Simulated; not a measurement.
# SrTl: stress in a strained cell

Aim: deform SrTl (zz strain of -1 %) and compute stress, forces and field gradients with LAPW, PAW and all-electron datasets made for the crystal.

Method: DFT LDA, scalar-relativistic.

**1. The system as given**

Symmetry: Pm-3m, No. 221, cubic system. Conventional cell: a = 4.032 Å, b = 4.032 Å, c = 4.032 Å, α = 90.00°, β = 90.00°, γ = 90.00°. Around Sr (site symmetry m-3m) lie 8 Tl at 3.49 Å. Tl (site symmetry m-3m) is surrounded by 8 Sr at 3.49 Å.

Structure file:

```cif
data_structure
_symmetry_space_group_name_H-M 'P 1'
_symmetry_Int_Tables_number 1
_cell_length_a 4.0320
_cell_length_b 4.0320
_cell_length_c 4.0320
_cell_angle_alpha 90.000
_cell_angle_beta 90.000
_cell_angle_gamma 90.000
_cell_volume 65.55
loop_
_atom_site_label
_atom_site_type_symbol
_atom_site_fract_x
_atom_site_fract_y
_atom_site_fract_z
_atom_site_occupancy
Sr1 Sr 0.00000 0.00000 0.00000 1
Tl1 Tl 0.50000 0.50000 0.50000 1
```

Atoms are numbered in the order of the input: Sr1, Tl2.

**2. The deformed structure**

Space group Pm-3m before, P4/mmm after.

**3. LAPW, all electrons**

Input file input.yaml:

```yaml
crystal:
  lattice:
    - [4.032, 0.0, 0.0]
    - [0.0, 4.032, 0.0]
    - [0.0, 0.0, 3.99168]
  atoms:
    - { symbol: Sr, position: [0.0, 0.0, 0.0] }
    - { symbol: Tl, position: [0.5, 0.5, 0.5] }
kpoints:
  mp_grid: { grid: [8, 8, 8] }
  band_path:
    path:
      - [0.0, 0.0, 0.0]
      - [0.0, 0.5, 0.0]
      - [0.5, 0.5, 0.0]
      - [0.0, 0.0, 0.0]
      - [0.0, 0.0, 0.5]
      - [0.0, 0.5, 0.5]
      - [0.5, 0.5, 0.5]
      - [0.0, 0.0, 0.5]
      - [0.0, 0.5, 0.0]
    npoints: 5
scf:
  occupations: { method: fermi_dirac, width: 0.05 }
hamiltonian:
  xc: lda
  pseudopotentials: { kind: all_electron, lapw: { basis_error: 0.0005 } }
output:
  forces: true
  stress: true
  eigenvalues: true
```

Command:

```bash
dft run input.yaml --threads 1 --pin off --max-ram 3072MiB --backend cpu --events-out ev --progress --plain --runs-dir out
```

Output, shortened:

```text
LAPW: plane waves up to 6.249 Å⁻¹, error target 5.0e-4 eV per atom; small_component_spin mean_spin; Sr in spheres of 1.639 Å, 26 of its electrons in bands, Dirac shells []; Tl in spheres of 1.842 Å, 35 of its electrons in bands, Dirac shells []
[...]
Pseudopotentials: kind: all_electron
Pseudopotential: Sr, LAPW, valence charge 26, Koelling and Harmon's equation, gaussian nucleus
Pseudopotential: Tl, LAPW, valence charge 35, Koelling and Harmon's equation, gaussian nucleus
Functional definition: SPW92
[...]
Crystal: 2 atoms, lattice volume = 64.893 Å³
Basis set: ecut = 148.76233690494067 eV, 255 PW (Γ), exchange–correlation at level 2
Bands: 37, of which v1, the nominal top of the filled ones, is band 31 counted from 1 (30 counted from 0)
Symmetry: 16 space group operations
Space group: P4/mmm (ITA 123), of the structure as read, at distance tolerance 4.0e-5 Å
k-points: 75 of 512
[...]
SCF iter   1: F=—  HF=-636899.330752 eV  |F-HF|=—  |Δ(HF+E_count)|=         —  Δρ=5.82e-3  dr2=4.21e-2  ethr=6.92e-5  ⟨swp⟩=3.2  Hψ=17215  notcnv=0
[...]
SCF iter   9: F=-636899.257466 eV  HF=-636899.257466 eV  |F-HF|=5.67e-8  |Δ(HF+E_count)|=   1.42e-7  Δρ=6.92e-6  dr2=1.88e-8  ethr=1.71e-10  ⟨swp⟩=2.9  Hψ=8573  notcnv=0
[...]
NSCF: frozen V_eff on 41 k-points
SCF converged after 9 iterations
Free energy (F): -636899.257466 eV
[...]
E sigma→0 (E₀):  -636899.250593 eV
Entropy (-TS):   -0.013747 eV (-6.873 meV/atom)
Fermi energy:    11.897227 eV
[...]
--- Forces (eV/Å), atoms counted from 1 ---
  atom   1  Sr     0.00000000     0.00000000     0.00000000
  atom   2  Tl     0.00000000     0.00000000     0.00000000
[...]
--- Stress (GPa, compression-positive) ---
       -1.635047       0.000000       0.000000
        0.000000      -1.635047       0.000000
        0.000000       0.000000      -1.471192
  P = ⅓ Tr σ = -1.5804 GPa (-15.804 kbar)
--- Band table (eV; the first three rows and the last of 75) ---
[...]
```

Wall time 23 s (1 thread of Intel Xeon Platinum 8375C at 2.90GHz (Ice Lake), shared host); peak memory 0.45 GiB.

In short: pressure -1.58 GPa; no gap.

**4. Frozen-core PAW**

Input file input.yaml:

```yaml
crystal:
  lattice:
    - [4.032, 0.0, 0.0]
    - [0.0, 4.032, 0.0]
    - [0.0, 0.0, 3.99168]
  atoms:
    - { symbol: Sr, position: [0.0, 0.0, 0.0] }
    - { symbol: Tl, position: [0.5, 0.5, 0.5] }
kpoints:
  mp_grid: { grid: [8, 8, 8] }
scf:
  occupations: { method: fermi_dirac, width: 0.05 }
hamiltonian:
  xc: lda
  pseudopotentials: { kind: paw }
output:
  forces: true
  stress: true
  eigenvalues: true
  efg: { contact_densities: true }
```

Command:

```bash
dft run input.yaml --threads 1 --pin off --max-ram 3072MiB --backend cpu --events-out ev --progress --plain --runs-dir out
```

Output, shortened:

```text
Sr, Tl: output.efg is read without spin–orbit coupling, which moves field gradients at and beside such atoms by some per cent and up to a factor of two; PAW files take it under magnetization.noncollinear and magnetization.spin_orbit
[...]
Pseudopotentials: kind: paw
Pseudopotential: Sr, paw, valence charge 10, recommended cutoff 420 eV (normal)
Pseudopotential: Tl, paw, valence charge 13, recommended cutoff 420 eV (normal)
Functional definition: SPW92
[...]
Crystal: 2 atoms, lattice volume = 64.893 Å³
Basis set: ecut = 420 eV, 1285 PW (Γ)
Bands: 16, of which v1, the nominal top of the filled ones, is band 12 counted from 1 (11 counted from 0)
Symmetry: 16 space group operations
Space group: P4/mmm (ITA 123), of the structure as read, at distance tolerance 4.0e-5 Å
k-points: 75 of 512
[...]
  atom   1  Sr     0.00000000    -0.00000000    -0.00000000
  atom   2  Tl     0.00000000    -0.00000000    -0.00000000
[...]
--- Stress (GPa, compression-positive) ---
       -1.636418       0.000000       0.000000
        0.000000      -1.636418       0.000000
        0.000000       0.000000      -1.472060
  P = ⅓ Tr σ = -1.5816 GPa (-15.816 kbar)
--- PAW observables at the nuclei: V_zz in 10²¹ V/m², potentials from the cell's mean, atoms counted from 1 ---
  atom   1  Sr V_zz =    +0.138602   η = 0.0000   by run symmetry: allowed
            electrostatic potential = -5510.973506 V   contact ρ = 399276.702438 e/Å³
  atom   2  Tl V_zz =    +1.120978   η = 0.0000   by run symmetry: allowed
            electrostatic potential = -17132.099130 V   contact ρ = 15225145.511547 e/Å³
--- Band table (eV; the first three rows and the last of 75) ---
  k-point 0: bands = ["-26.8124", "-8.7898", "-8.7898", "-8.7829", "-2.5836", "-2.5766", "-2.4575", "-2.4541", "-2.4541", "0.8733", "10.0682", "10.0762", "11.6664", "11.6664", "11.8260", "13.2492"]
[...]
```

Wall time 4.8 s (1 thread of Intel Xeon Platinum 8375C at 2.90GHz (Ice Lake), shared host); peak memory 0.44 GiB.

Result: pressure -1.58 GPa; no gap; Vzz Sr1 0.14 (η = 0.00), Tl2 1.12 (η = 0.00) (10²¹ V/m²).

**5. All-electron PAW on datasets made for the crystal**

input.yaml: that of step 4 with these lines changed.

```diff
@@ -14,3 +14,3 @@
   xc: lda
-  pseudopotentials: { kind: paw }
+  pseudopotentials: { kind: all_electron, datasets: crystal }
 output:
```

Command:

```bash
dft run input.yaml --threads 1 --pin off --max-ram 3072MiB --backend cpu --events-out ev --progress --plain --runs-dir out
```

Output, shortened:

```text
[...]
band count auto-derived: 18 (N_el = 23.0; filled up to band 12; 16 by the electrons, moments and atoms)
Sr, Tl: output.efg is read without spin–orbit coupling, which moves field gradients at and beside such atoms by some per cent and up to a factor of two; PAW files take it under magnetization.noncollinear and magnetization.spin_orbit
[...]
Pseudopotentials: kind: all_electron
Pseudopotential: Sr, paw, valence charge 10, recommended cutoff 240 eV (normal), Koelling and Harmon's equation, gaussian nucleus
Pseudopotential: Tl, paw, valence charge 13, recommended cutoff 240 eV (normal), Koelling and Harmon's equation, gaussian nucleus
Functional definition: SPW92
[...]
Crystal: 2 atoms, lattice volume = 64.893 Å³
Basis set: ecut = 240 eV, 515 PW (Γ)
Bands: 18, of which v1, the nominal top of the filled ones, is band 12 counted from 1 (11 counted from 0)
[...]
--- Forces (eV/Å), atoms counted from 1 ---
  atom   1  Sr    -0.00000000     0.00000000     0.00000000
  atom   2  Tl     0.00000000    -0.00000000    -0.00000000
[...]
--- Stress (GPa, compression-positive) ---
       -1.635425       0.000000       0.000000
        0.000000      -1.635425       0.000000
        0.000000       0.000000      -1.471627
  P = ⅓ Tr σ = -1.5808 GPa (-15.808 kbar)
--- PAW observables at the nuclei: V_zz in 10²¹ V/m², potentials from the cell's mean, atoms counted from 1 ---
  atom   1  Sr V_zz =    +0.137369   η = 0.0000   by run symmetry: allowed
            electrostatic potential = -5506.860344 V   contact ρ = 399338.956890 e/Å³
  atom   2  Tl V_zz =    +1.116073   η = 0.0000   by run symmetry: allowed
            electrostatic potential = -17125.626435 V   contact ρ = 15214644.394884 e/Å³
--- Band table (eV; the first three rows and the last of 75) ---
  k-point 0: bands = ["-23.7454", "-5.7243", "-5.7243", "-5.7175", "0.4853", "0.4921", "0.6120", "0.6156", "0.6156", "3.9385", "13.1322", "13.1401", "14.7293", "14.7293", "14.8890", "16.3156"]
[...]
```

It took 9.2 s on 1 thread of Intel Xeon Platinum 8375C at 2.90GHz (Ice Lake), shared host; peak memory 0.51 GiB.

Result: pressure -1.58 GPa; no gap; Vzz Sr1 0.14 (η = 0.00), Tl2 1.12 (η = 0.00) (10²¹ V/m²).

**6. Side by side**

Stress (GPa, compression positive):

```
          method     xx     yy     zz    yz    xz    xy
            LAPW  -1.64  -1.64  -1.47  0.00  0.00  0.00
             PAW  -1.64  -1.64  -1.47  0.00  0.00  0.00
crystal datasets  -1.64  -1.64  -1.47  0.00  0.00  0.00
```

```
          method  pressure (GPa)  Vzz Sr1 (10²¹ V/m²)  Vzz Tl2 (10²¹ V/m²)  SCF cycles, all passes
            LAPW           -1.58                    –                    –                       9
             PAW           -1.58                 0.14                 1.12                       6
crystal datasets           -1.58                 0.14                 1.12                       9
```

**7. Results**

```
                                 quantity                                              value
                                 pressure  LAPW -1.58, PAW -1.58, crystal datasets -1.58 GPa
largest shear or deviatoric stress (LAPW)                                           0.11 GPa
```

In words: The largest part of the stress beyond the pressure is 0.11 GPa in size, in the zz component; the atoms are carried along and not relaxed. No run of the undeformed cell stands beside it, so the pressure holds what the given cell had before the change. PAW: stress within 0.01 GPa of LAPW. Crystal datasets: stress within 0.01 GPa of LAPW. Spin-orbit coupling is left out, though the cell holds Tl; in elements this heavy it can shift bands and gaps by tenths of an eV.
